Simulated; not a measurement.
# BaMg2P2: structure types compared, part 2 of 4

2 trial structures of BaMg2P2 are relaxed, then compared.

DFT PBE, scalar-relativistic, plane waves, PAW. The steps go on from the part before.

### 3 The relaxation (candidate A)

A COD entry behind a cell of this session may itself be a prediction, so a difference from it is no test against experiment.

File input.yaml:

```yaml
crystal:
  lattice:
    - [4.3742770079, 0.0, 0.0]
    - [-2.1871385039, 3.788235012, 0.0]
    - [0.0, 0.0, 7.62668553]
  atoms:
    - { symbol: Ba, position: [0.0, 0.0, 0.0] }
    - { symbol: Mg, position: [0.66666667, 0.33333333, 0.37813727] }
    - { symbol: Mg, position: [0.33333333, 0.66666667, 0.62186273] }
    - { symbol: P, position: [0.66666667, 0.33333333, 0.72124853] }
    - { symbol: P, position: [0.33333333, 0.66666667, 0.27875147] }
basis:
  ecutwfc: 420
kpoints:
  mp_grid: { grid: [6, 6, 4] }
hamiltonian:
  xc: pbe
scf:
  occupations: { method: gaussian, width: 0.02 }
output:
  forces: true
  stress: true
  eigenvalues: true
  write_density: true
  write_potential: true
  elf: true
  volumetric_format: npy
relax:
  adjacent_minimum: "off"
  f_tol: 0.01
  max_steps: 80
  cell: { stress_tol: 0.05 }
```

Launch:

```bash
> dft run input.yaml --threads 1 --pin off --max-ram 2560MiB --backend cpu --events-out ev --progress --plain --runs-dir out
```

The program printed:

```text
Warning: RAYON_NUM_THREADS=1 ignored (pool sized by the plan → 1); use --threads N
[... 10 set-up lines as earlier in the session ...]
Crystal: 5 atoms, lattice volume = 126.380 Å³
Basis set: ecut = 420 eV, 2503 PW (Γ), exchange–correlation on 60×60×108 points (8 copies of the dense FFT grid, shifted against one another)
Bands: 25, of which v1, the nominal top of the filled ones, is band 20 counted from 1 (19 counted from 0)
[... 2 set-up lines as earlier in the session ...]
k-points: 24 of 144
[... 10 set-up lines as earlier in the session ...]
SCF iter   1: F=—  HF=-11313.342853 eV  |F-HF|=—  |Δ(HF+E_count)|=         —  Δρ=1.43e-3  dr2=4.92e-3  ethr=1.77e-3  ⟨swp⟩=8.8  Hψ=3410  notcnv=0
preconditioner: auto → Resta (q_TF=auto, 2.252 Å⁻¹)  ε∞=3.8  [insulator: Δε(μ)=1.139 eV  Ē_g=9.298 eV  σ=0.020 eV  W_gap=1.00  n_scr=22 (ndim 8)  ℏωp=15.5 eV  f_vac=0.004  D(μ)=0.00/eV (n_scr^D=0)  ε∞_Penn≈3.8]
SCF iter   2: F=—  HF=-11313.341044 eV  |F-HF|=—  |Δ(HF+E_count)|=   1.81e-3  Δρ=8.35e-4  dr2=1.94e-3  ethr=1.23e-5  ⟨swp⟩=2.2  Hψ=1195  notcnv=0  defer=24
SCF iter   3: F=—  HF=-11313.340923 eV  |F-HF|=—  |Δ(HF+E_count)|=   1.21e-4  Δρ=3.64e-4  dr2=2.23e-4  ethr=4.85e-6  ⟨swp⟩=2.1  Hψ=794  notcnv=0  defer=24
SCF iter   4: F=—  HF=-11313.341012 eV  |F-HF|=—  |Δ(HF+E_count)|=   8.95e-5  Δρ=1.20e-4  dr2=3.83e-5  ethr=5.57e-7  ⟨swp⟩=2.3  Hψ=781  notcnv=0  defer=24
SCF iter   5: F=—  HF=-11313.341027 eV  |F-HF|=—  |Δ(HF+E_count)|=   1.45e-5  Δρ=2.42e-5  dr2=3.93e-6  ethr=9.59e-8  ⟨swp⟩=2.0  Hψ=751  notcnv=0  defer=24
SCF iter   6: F=—  HF=-11313.341027 eV  |F-HF|=—  |Δ(HF+E_count)|=   3.57e-7  Δρ=7.31e-6  dr2=2.07e-7  ethr=9.82e-9  ⟨swp⟩=2.0  Hψ=786  notcnv=0  defer=24
SCF iter   7: F=-11313.341027 eV  HF=-11313.341027 eV  |F-HF|=3.19e-9  |Δ(HF+E_count)|=   4.35e-8  Δρ=1.67e-6  dr2=7.47e-9  ethr=2.50e-10  ⟨swp⟩=14.4  Hψ=4925  notcnv=0
SCF 1 converged in 7 iterations: F = -11313.341027 eV  dr2 = 7.47e-9
relax step   1: F+E_penalty+E_count = -11313.34102735 eV  Δ(F+E_penalty+E_count) = +0.000e0 eV  max|allowed force component| = 1.782e-1 eV/Å  Δτ_max = 0.0000 Å  P = +0.123 GPa  Ω = 126.380 Å³  (7 SCF iters, dr2 threshold 1.00e-7 eV, accepted)
Crystal: 5 atoms, lattice volume = 126.068 Å³
Initial density: handed on by an earlier stage of this run
Initial wavefunctions: those handed on with the density
iter 1 solved again at ethr=2.65e-5 eV; its pass at ethr=3.10e-3 eV (dr2=1.06e-2 eV) is discarded
SCF iter   1: F=—  HF=-11313.347011 eV  |F-HF|=—  |Δ(HF+E_count)|=         —  Δρ=1.02e-3  dr2=9.64e-3  ethr=2.65e-5  ⟨swp⟩=3.1  Hψ=3613  notcnv=0
preconditioner: auto → Resta (q_TF=auto, 2.253 Å⁻¹)  ε∞=3.8  [insulator: Δε(μ)=1.187 eV  Ē_g=9.296 eV  σ=0.020 eV  W_gap=1.00  n_scr=22 (ndim 8)  ℏωp=15.5 eV  f_vac=0.004  D(μ)=0.00/eV (n_scr^D=0)  ε∞_Penn≈3.8]
SCF iter   2: F=—  HF=-11313.345262 eV  |F-HF|=—  |Δ(HF+E_count)|=   1.75e-3  Δρ=3.85e-4  dr2=3.91e-4  ethr=2.41e-5  ⟨swp⟩=3.0  Hψ=902  notcnv=0
SCF iter   3: F=—  HF=-11313.345214 eV  |F-HF|=—  |Δ(HF+E_count)|=   4.78e-5  Δρ=1.71e-4  dr2=3.70e-5  ethr=9.77e-7  ⟨swp⟩=2.0  Hψ=823  notcnv=0
SCF iter   4: F=—  HF=-11313.345220 eV  |F-HF|=—  |Δ(HF+E_count)|=   5.44e-6  Δρ=2.34e-5  dr2=1.45e-6  ethr=9.25e-8  ⟨swp⟩=2.0  Hψ=969  notcnv=0
SCF iter   5: F=-11313.345220 eV  HF=-11313.345220 eV  |F-HF|=1.52e-8  |Δ(HF+E_count)|=   3.85e-7  Δρ=7.18e-6  dr2=1.09e-7  ethr=1.25e-9  ⟨swp⟩=12.5  Hψ=5506  notcnv=0
SCF 2 converged in 5 iterations: F = -11313.345220 eV  dr2 = 1.09e-7
  Residual-converged pass: ⟨swp⟩=1.0  Hψ=696  notcnv=0  max |occ|·‖R‖ = 7.0e-9 eV (tolerance 1.0e-8 eV)  dr2=1.09e-7  dr2_onsite=1.22e-8  max |Δocc| = 0.0e0
relax step   2: F+E_penalty+E_count = -11313.34522030 eV  Δ(F+E_penalty+E_count) = -4.193e-3 eV  max|allowed force component| = 6.104e-2 eV/Å  Δτ_max = 0.0326 Å  P = +0.101 GPa  Ω = 126.068 Å³  energy of the carried Pulay correction = +1.470e-5 eV  (5 SCF iters, dr2 threshold 5.00e-7 eV, accepted)
Crystal: 5 atoms, lattice volume = 126.402 Å³
Basis set: ecut = 420 eV, 2527 PW (Γ), exchange–correlation on 60×60×108 points (8 copies of the dense FFT grid, shifted against one another)
iter 1 solved again at ethr=1.55e-6 eV; its pass at ethr=3.10e-3 eV (dr2=6.19e-4 eV) is discarded
SCF iter   1: F=—  HF=-11313.345991 eV  |F-HF|=—  |Δ(HF+E_count)|=         —  Δρ=2.49e-4  dr2=5.48e-4  ethr=1.55e-6  ⟨swp⟩=2.6  Hψ=3295  notcnv=0
preconditioner: auto → Resta (q_TF=auto, 2.252 Å⁻¹)  ε∞=3.8  [insulator: Δε(μ)=1.201 eV  Ē_g=9.294 eV  σ=0.020 eV  W_gap=1.00  n_scr=22 (ndim 8)  ℏωp=15.5 eV  f_vac=0.004  D(μ)=0.00/eV (n_scr^D=0)  ε∞_Penn≈3.8]
SCF iter   2: F=—  HF=-11313.345898 eV  |F-HF|=—  |Δ(HF+E_count)|=   9.37e-5  Δρ=1.13e-4  dr2=3.16e-5  ethr=1.37e-6  ⟨swp⟩=2.0  Hψ=719  notcnv=0
SCF iter   3: F=—  HF=-11313.345891 eV  |F-HF|=—  |Δ(HF+E_count)|=   6.79e-6  Δρ=4.82e-5  dr2=2.78e-6  ethr=7.90e-8  ⟨swp⟩=2.0  Hψ=973  notcnv=0
SCF iter   4: F=-11313.345891 eV  HF=-11313.345891 eV  |F-HF|=3.00e-8  |Δ(HF+E_count)|=   6.28e-8  Δρ=4.94e-6  dr2=3.74e-8  ethr=5.82e-10  ⟨swp⟩=10.3  Hψ=5461  notcnv=0
SCF 3 converged in 4 iterations: F = -11313.345891 eV  dr2 = 3.74e-8
relax step   3: F+E_penalty+E_count = -11313.34589102 eV  Δ(F+E_penalty+E_count) = -6.707e-4 eV  max|allowed force component| = 5.411e-3 eV/Å  Δτ_max = 0.0093 Å  P = -0.002 GPa  Ω = 126.402 Å³  energy of the carried Pulay correction = -1.013e-6 eV  (4 SCF iters, dr2 threshold 2.33e-7 eV, accepted)
Crystal: 5 atoms, lattice volume = 126.387 Å³
iter 1 solved again at ethr=1.75e-8 eV; its pass at ethr=3.10e-3 eV (dr2=7.01e-6 eV) is discarded
SCF iter   1: F=—  HF=-11313.345923 eV  |F-HF|=—  |Δ(HF+E_count)|=         —  Δρ=4.84e-5  dr2=6.91e-6  ethr=1.75e-8  ⟨swp⟩=3.0  Hψ=3572  notcnv=0
preconditioner: auto → Resta (q_TF=auto, 2.252 Å⁻¹)  ε∞=3.8  [insulator: Δε(μ)=1.197 eV  Ē_g=9.294 eV  σ=0.020 eV  W_gap=1.00  n_scr=22 (ndim 8)  ℏωp=15.5 eV  f_vac=0.003  D(μ)=0.00/eV (n_scr^D=0)  ε∞_Penn≈3.8]
SCF iter   2: F=—  HF=-11313.345920 eV  |F-HF|=—  |Δ(HF+E_count)|=   2.72e-6  Δρ=2.65e-5  dr2=1.09e-6  ethr=1.73e-8  ⟨swp⟩=2.0  Hψ=719  notcnv=0
SCF iter   3: F=—  HF=-11313.345919 eV  |F-HF|=—  |Δ(HF+E_count)|=   6.17e-7  Δρ=9.64e-6  dr2=1.73e-7  ethr=2.72e-9  ⟨swp⟩=2.1  Hψ=925  notcnv=0
SCF iter   4: F=-11313.345919 eV  HF=-11313.345919 eV  |F-HF|=5.48e-10  |Δ(HF+E_count)|=   5.06e-8  Δρ=1.55e-6  dr2=3.43e-9  ethr=1.69e-11  ⟨swp⟩=8.4  Hψ=4951  notcnv=0
SCF 4 converged in 4 iterations: F = -11313.345919 eV  dr2 = 3.43e-9
relax step   4: F+E_penalty+E_count = -11313.34591930 eV  Δ(F+E_penalty+E_count) = -2.828e-5 eV  max|allowed force component| = 2.276e-3 eV/Å  Δτ_max = 0.0014 Å  P = +0.002 GPa  Ω = 126.387 Å³  energy of the carried Pulay correction = -3.007e-7 eV  (4 SCF iters, dr2 threshold 6.76e-9 eV, accepted)
Initial wavefunctions: pseudopotential atomic-orbital guess (no wavefunctions were taken with the density)
iter 1 solved again at ethr=2.24e-6 eV; its pass at ethr=3.10e-3 eV (dr2=8.97e-4 eV) is discarded
SCF iter   1: F=—  HF=-11313.345921 eV  |F-HF|=—  |Δ(HF+E_count)|=         —  Δρ=3.73e-6  dr2=9.54e-9  ethr=2.24e-6  ⟨swp⟩=3.0  Hψ=4859  notcnv=0
eigensolver tolerance schedule: the retry pair's looser diagonalisation over-reported the residual by 93933.08 of it (diagonalisation noise at an unbounded share of the residual, at the tolerance the schedule requests for it); recorded, not acted on — ethr = c·dr2/N_el stays at c = 1.0e-1
preconditioner: auto → Resta (q_TF=auto, 2.252 Å⁻¹)  ε∞=3.8  [insulator: Δε(μ)=1.196 eV  Ē_g=9.294 eV  σ=0.020 eV  W_gap=1.00  n_scr=22 (ndim 8)  ℏωp=15.5 eV  f_vac=0.003  D(μ)=0.00/eV (n_scr^D=0)  ε∞_Penn≈3.8]
SCF iter   2: F=—  HF=-11313.345920 eV  |F-HF|=—  |Δ(HF+E_count)|=   1.31e-6  Δρ=2.30e-6  dr2=4.60e-9  ethr=2.39e-11  ⟨swp⟩=4.0  Hψ=1891  notcnv=0
SCF iter   3: F=—  HF=-11313.345920 eV  |F-HF|=—  |Δ(HF+E_count)|=  3.07e-10  Δρ=1.53e-6  dr2=2.00e-9  ethr=1.15e-11  ⟨swp⟩=2.0  Hψ=1080  notcnv=0
SCF iter   4: F=—  HF=-11313.345920 eV  |F-HF|=—  |Δ(HF+E_count)|=   1.31e-9  Δρ=6.23e-7  dr2=3.68e-10  ethr=5.01e-12  ⟨swp⟩=2.0  Hψ=1080  notcnv=0
SCF iter   5: F=—  HF=-11313.345920 eV  |F-HF|=—  |Δ(HF+E_count)|=  1.26e-10  Δρ=3.78e-7  dr2=1.21e-10  ethr=1.00e-12  ⟨swp⟩=2.2  Hψ=1084  notcnv=0
SCF iter   6: F=-11313.345920 eV  HF=-11313.345920 eV  |F-HF|=1.46e-11  |Δ(HF+E_count)|=  2.55e-11  Δρ=1.83e-7  dr2=2.71e-11  ethr=1.00e-12  ⟨swp⟩=7.1  Hψ=3414  notcnv=0
SCF 5 converged in 6 iterations: F = -11313.345920 eV  dr2 = 2.71e-11
relax step   5: F+E_penalty+E_count = -11313.34591971 eV  Δ(F+E_penalty+E_count) = -4.088e-7 eV  max|allowed force component| = 2.270e-3 eV/Å  Δτ_max = 0.0000 Å  P = +0.002 GPa  Ω = 126.387 Å³  stress off target by 6.44e-3 GPa  SCF on the basis re-selected at this cell (its energy is not comparable with the rows above)  (6 SCF iters)
basis re-selected at this cell: Δ(F+E_penalty+E_count) = -4.088e-7 eV, ΔP = +0.000 GPa vs the last step (what re-selecting the basis moved, of the pressure what is left beyond the Pulay correction that the steps carried, after the strain that the cell walked since its last selection, with what the two solves' SCF thresholds leave and, on support functions, any second-order correction that the steps lacked; it is no measure of the basis error at this ecutwfc). This SCF's stress stands 6.44e-3 GPa from its target on what of the cell is left free (relax.cell.stress_tol is 5.00e-2 GPa) and its largest allowed force component is 2.27e-3 eV/Å (relax.f_tol is 1.00e-2 eV/Å): within both
SCF converged after 6 iterations
Free energy (F): -11313.345920 eV
Harris-Foulkes:  -11313.345920 eV  (|F-HF|=1.46e-11)
Internal energy: -11313.345920 eV  (E = F + TS)
E sigma→0 (E₀):  -11313.345920 eV
Fermi energy:    6.753988 eV
--- Per-component energies (eV) ---
  E_band       = -734.539282
  E_kinetic    = 460.459684
  E_local      = -3957.845758  (includes V_loc(G=0)·N_el)
  E_nonlocal   = 315.552653
  E_hartree    = 1443.903491
  E_xc         = -350.396960
  E_vxc        = -333.714944  (∫ρ·V_xc dr)
  E_paw        = -6949.308658  (= ΣΔE_a)
  E_vpaw       = -106.798071  (= ΣTr[D̂ρ^β])
  E_aug_tail   = -0.000004  (compensation charges beyond the density's cutoff)
  E_ewald      = -2275.710369
  E_smearing   = -0.000000  (= −TS)
  E_closure    = 0.000000  (closes the sum)
  Σ components = -11313.345920   (vs F -11313.345920, Δ=0.00e0)
--- Forces (eV/Å), atoms counted from 1 ---
  atom   1  Ba     0.00000000     0.00000000     0.00000000
  atom   2  Mg    -0.00000000     0.00000000    -0.00226958
  atom   3  Mg     0.00000000    -0.00000000     0.00226958
  atom   4  P     -0.00000000     0.00000000     0.00125959
  atom   5  P      0.00000000    -0.00000000    -0.00125959
  max |Σ_I F_I| component: 3.70e-17 eV/Å
--- Stress (GPa, compression-positive) ---
        0.000286      -0.000000       0.000000
       -0.000000       0.000286       0.000000
        0.000000       0.000000       0.006436
  P = ⅓ Tr σ = 0.0023 GPa (0.023 kbar)
--- Band table (eV; the first three rows and the last of 24) ---
  k-point 0: bands = ["-68.7790", "-68.7772", "-35.5440", "-35.5355", "-35.5323", "-35.5323", "-35.5245", "-35.5245", "-20.7739", "-6.2976", "-5.8519", "-5.8519", "-3.3463", "-2.1119", "2.9612", "5.3647", "5.3647", "6.1188", "6.1560", "6.1560", "8.0976", "8.7755", "8.9058", "9.6763", "9.6763"]
  k-point 1: bands = ["-68.7790", "-68.7772", "-35.5440", "-35.5355", "-35.5323", "-35.5323", "-35.5245", "-35.5245", "-20.7739", "-6.3104", "-5.8519", "-5.8519", "-3.1847", "-2.3147", "3.2671", "5.4008", "5.4536", "5.4536", "6.0037", "6.0037", "8.4888", "8.9512", "9.2677", "9.5324", "9.5324"]
  k-point 2: bands = ["-68.7790", "-68.7772", "-35.5440", "-35.5355", "-35.5323", "-35.5323", "-35.5245", "-35.5245", "-20.7739", "-6.3229", "-5.8519", "-5.8519", "-2.8417", "-2.6966", "3.7849", "4.6336", "5.6677", "5.6677", "5.7309", "5.7309", "8.4288", "9.2936", "9.4214", "9.4214", "10.0394"]
  k-point 23: bands = ["-68.7781", "-68.7781", "-35.5421", "-35.5421", "-35.5339", "-35.5264", "-35.5264", "-35.5235", "-20.7290", "-6.2661", "-6.2661", "-6.0105", "-2.2965", "-2.2965", "3.3861", "3.3861", "4.0647", "4.4652", "4.9877", "4.9877", "8.9539", "8.9539", "10.3474", "10.7700", "11.7600"]
--- Relaxed structure (4 steps of the walk, 4 accepted, 1 SCFs on fresh bases) ---
  F+E_penalty+E_count = -11313.34591971 eV   max|allowed force component| = 2.270e-3 eV/Å   (the final SCF, on the basis selected at the relaxed cell)
  cell:  # Å, volume = 126.3866 Å³
    - [4.383002264536277, -2.892510637069412e-11, -2.2383388133261754e-34]
    - [-2.191501132243088, 3.7957913059476005, -1.7624976282792496e-32]
    - [-3.902612070150317e-34, -3.5708900441875403e-32, 7.59673462559837]
  atoms:
    - { symbol: Ba, position: [2.0055089452451471e-35, 6.354971174958153e-36, 0.0] }
    - { symbol: Mg, position: [0.6666666666666667, 0.33333333333333337, 0.37686964057620453] }
    - { symbol: Mg, position: [0.3333333333333333, 0.6666666666666666, 0.6231303594237954] }
    - { symbol: P, position: [0.6666666666666667, 0.33333333333333337, 0.7243207456145331] }
    - { symbol: P, position: [0.3333333333333333, 0.6666666666666666, 0.27567925438546675] }
```

Wall time 23 s (1 thread of Arm Neoverse V2, shared host); peak memory 0.41 GiB.

Step by step:

```
step  E - E(step 1) (eV/cell)  largest force component (eV/Å)  pressure (GPa)  volume (Å³)
   1                   0.0000                          0.1782            0.12       126.38
   2                  -0.0042                          0.0610            0.10       126.07
   3                  -0.0049                          0.0054            0.00       126.40
   4                  -0.0049                          0.0023            0.00       126.39
   5                  -0.0049                          0.0023            0.00       126.39
```

Step 1 is the start. Step 5 repeats the geometry before it on a plane-wave basis chosen anew for that cell, so its energy need not be comparable with the rows above.

|  | before | after | change |
| --- | --- | --- | --- |
| a (Å) | 4.374 | 4.383 | +0.2 % |
| b (Å) | 4.374 | 4.383 | +0.2 % |
| c (Å) | 7.627 | 7.597 | -0.4 % |
| volume (Å³/atom) | 25.28 | 25.28 | 0.0 % |
| shortest distance (Å) | 2.617 | 2.639 | +0.9 % |
| space group (0.01 Å) | P-3m1 | P-3m1 | same |

Forces and stress were held to the start's 12 operations: a distortion of lower symmetry was not tested.

Density in a lattice plane of the grid's cell (edges 4.38 and 7.60 Å, at 0.333 of the third edge), which holds Mg and P.

Values in e/Å³, 12 rows by 6 columns:
```
 0.10  0.15  0.10  0.11  0.15  0.11
 0.11  0.06  0.11  0.36  0.60  0.36
 0.16  0.06  0.16  0.67  0.18  0.65
 0.15  0.07  0.16  0.60  0.49  0.59
 0.09  0.05  0.09  0.26  0.43  0.26
 0.06  0.05  0.06  0.11  0.19  0.11
 0.09  0.10  0.09  0.27 13.93  0.35
 0.15  0.19  0.16  0.27 12.76  0.34
 0.16  0.22  0.16  0.10  0.11  0.10
 0.11  0.15  0.11  0.05  0.04  0.05
 0.10  0.19  0.10  0.03  0.02  0.03
 0.13  0.29  0.13  0.04  0.04  0.04
```
Columns run along the first of these edges and rows up along the second, over one cell in 6 and 12 even steps from the bottom left corner. Atoms in the plane (fractional): Mg at (0.67, 0.38), P at (0.67, 0.72).

ELF in the same plane.

Ten even steps from '0' (0.02) to '9' (0.86):
```
14553101465310
01211026899852
20001379999985
52013799867998
74125899300699
84125899300599
73114899856999
52002689999987
31001357888875
21111222100122
33443210243101
56665411433401
77777611433403
88888730233105
78888752000036
55555543111235
22222221111112
01111000000000
13442100000000
25664100011000
```
Columns run along the first of these edges and rows up along the second, over one cell in 14 and 20 even steps from the bottom left corner. Atoms in the plane (fractional): Mg at (0.67, 0.38), P at (0.67, 0.72).

Both are smooth fields of the valence electrons: close to the nuclei they are not physical.

Outside the cores ELF peaks at 0.88 on the P–Mg line, 1.1 Å from P; 0.88 in the shell around P, 0.9 Å from P; 0.87 beside P, off the lines to its neighbours, 1.1 Å from P.

### 4 Changed: symmetry.detect false, ecutwfc 29.4 Ry

File input.yaml:

```yaml
crystal:
  lattice:
    - [4.3830022645, 0.0, 0.0]
    - [-2.1915011322, 3.7957913059, 0.0]
    - [0.0, 0.0, 7.5967346256]
  atoms:
    - { symbol: Ba, position: [0.0, 0.0, 0.0] }
    - { symbol: Mg, position: [0.6666666667, 0.3333333333, 0.3768696406] }
    - { symbol: Mg, position: [0.3333333333, 0.6666666667, 0.6231303594] }
    - { symbol: P, position: [0.6666666667, 0.3333333333, 0.7243207456] }
    - { symbol: P, position: [0.3333333333, 0.6666666667, 0.2756792544] }
  symmetry: { detect: false }
basis:
  ecutwfc: "29.4 Ry"
kpoints:
  mp_grid: { grid: [6, 6, 4] }
hamiltonian:
  xc: pbe
scf:
  occupations: { method: gaussian, width: 0.02 }
output:
  forces: true
  eigenvalues: true
  stress: true
```

Launch:

```bash
> dft run input.yaml --threads 1 --pin off --max-ram 2560MiB --backend cpu --events-out ev --progress --plain --runs-dir out
```

The program printed, shortened:

```text
Warning: basis.ecutwfc = 400.00737781602356 eV is below the records' recommended 420 eV, and the density's cutoff is lower with it unless basis.ecutrho_ratio is high enough to keep the records' density cutoff: compare with a run at a higher cutoff
Warning: RAYON_NUM_THREADS=1 ignored (pool sized by the plan → 1); use --threads N
[...]
[... 3 set-up lines as earlier in the session ...]
[...]
Fermi energy:    6.754050 eV
[...]
--- Forces (eV/Å), atoms counted from 1 ---
  atom   1  Ba    -0.00000006     0.00000006     0.00000061
  atom   2  Mg    -0.00000009     0.00000004    -0.00228158
  atom   3  Mg     0.00000009    -0.00000008     0.00228179
  atom   4  P     -0.00000008     0.00000011     0.00126353
  atom   5  P      0.00000019    -0.00000016    -0.00126366
[...]
--- Stress (GPa, compression-positive) ---
        0.000590       0.000000       0.000000
        0.000000       0.000590      -0.000000
        0.000000      -0.000000       0.006738
  P = ⅓ Tr σ = 0.0026 GPa (0.026 kbar)
--- Band table (eV; the first three rows and the last of 76) ---
[... band rows left out ...]
[...]
```

Run time: 20 s. Hardware: 1 thread of Arm Neoverse V2, shared host; peak memory 0.45 GiB.

```csv
run,ending,energy change,pressure (GPa),gap (eV),force (eV/Å),cycles,time
step 3,converged,0,0.0,1.20,0.00,-,23 s
variant,converged,+0.1 meV/atom,0.0,1.20,0.00,7,20 s
```

Changing the use of symmetry and cutoff leaves the energy as it was (+0.1 meV/atom).

### 5 Candidate B: CaSi2Ni2 type (I4/mmm, No. 139)

Symmetry: I4/mmm, No. 139, tetragonal system. Conventional cell: a = 4.701 Å, b = 4.701 Å, c = 11.403 Å, α = 90.00°, β = 90.00°, γ = 90.00°. Ba (site symmetry 4/mmm) is surrounded by 8 Mg at 3.63 Å and 8 P at 3.69 Å. Mg (site symmetry 4mm) has 4 P at 2.73 Å and 1 Mg at 2.94 Å in its first shell of neighbours. Around P (site symmetry -4m2) lie 4 Mg at 2.73 Å and 4 Ba at 3.69 Å.

```xyz
5
Lattice="-2.3503 2.3503 5.7015 2.3503 -2.3503 5.7015 2.3503 2.3503 -5.7015" Properties=species:S:1:pos:R:3 pbc="T T T"
Ba    0.0000    0.0000    0.0000
Mg    0.0000    0.0000    4.2316
Mg    0.0000    0.0000    7.1713
P     2.3503    0.0000    2.8507
P     0.0000    2.3503    2.8507
```

### 6 Quick check of gap, pressure and forces (candidate B)

File input.yaml:

```yaml
crystal:
  lattice:
    - [-2.3502582823, 2.3502582823, 5.7014542529]
    - [2.3502582823, -2.3502582823, 5.7014542529]
    - [2.3502582823, 2.3502582823, -5.7014542529]
  atoms:
    - { symbol: Ba, position: [0.0, 0.0, 0.0] }
    - { symbol: Mg, position: [0.3711, 0.3711, 0.0] }
    - { symbol: Mg, position: [0.6289, 0.6289, 0.0] }
    - { symbol: P, position: [0.25, 0.75, 0.5] }
    - { symbol: P, position: [0.75, 0.25, 0.5] }
basis:
  ecutwfc: 420
kpoints:
  mp_grid: { grid: [6, 6, 6] }
hamiltonian:
  xc: pbe
scf:
  occupations: { method: gaussian, width: 0.1 }
  lower_state_search: "off"
output:
  forces: true
  stress: true
  eigenvalues: true
```

Launch:

```bash
> dft run input.yaml --threads 1 --pin off --max-ram 2560MiB --backend cpu --events-out ev --progress --plain --runs-dir out
```

The program printed, shortened:

```text
Warning: RAYON_NUM_THREADS=1 ignored (pool sized by the plan → 1); use --threads N
[...]
[... 5 set-up lines as earlier in the session ...]
[...]
Crystal: 5 atoms, lattice volume = 125.973 Å³
[...]
  atom   2  Mg     0.00000000    -0.00000000    -0.93449851
  atom   3  Mg    -0.00000000     0.00000000     0.93449851
  atom   4  P      0.00000000    -0.00000000     0.00000000
  atom   5  P      0.00000000    -0.00000000     0.00000000
[...]
--- Stress (GPa, compression-positive) ---
       -0.562762       0.000000       0.000000
        0.000000      -0.562762       0.000000
        0.000000      -0.000000      -5.005810
  P = ⅓ Tr σ = -2.0438 GPa (-20.438 kbar)
--- Band table (eV; the first three rows and the last of 30) ---
[... band rows left out ...]
[...]
```

Wall time 4.3 s (1 thread of Arm Neoverse V2, shared host); peak memory 0.43 GiB.

The probe gives pressure -2.0 GPa, largest force 0.93 eV/Å, gap on this mesh none (metal). Stress or forces are large, so a loose relaxation on a coarse mesh comes first.

[end of part 2 of 4]
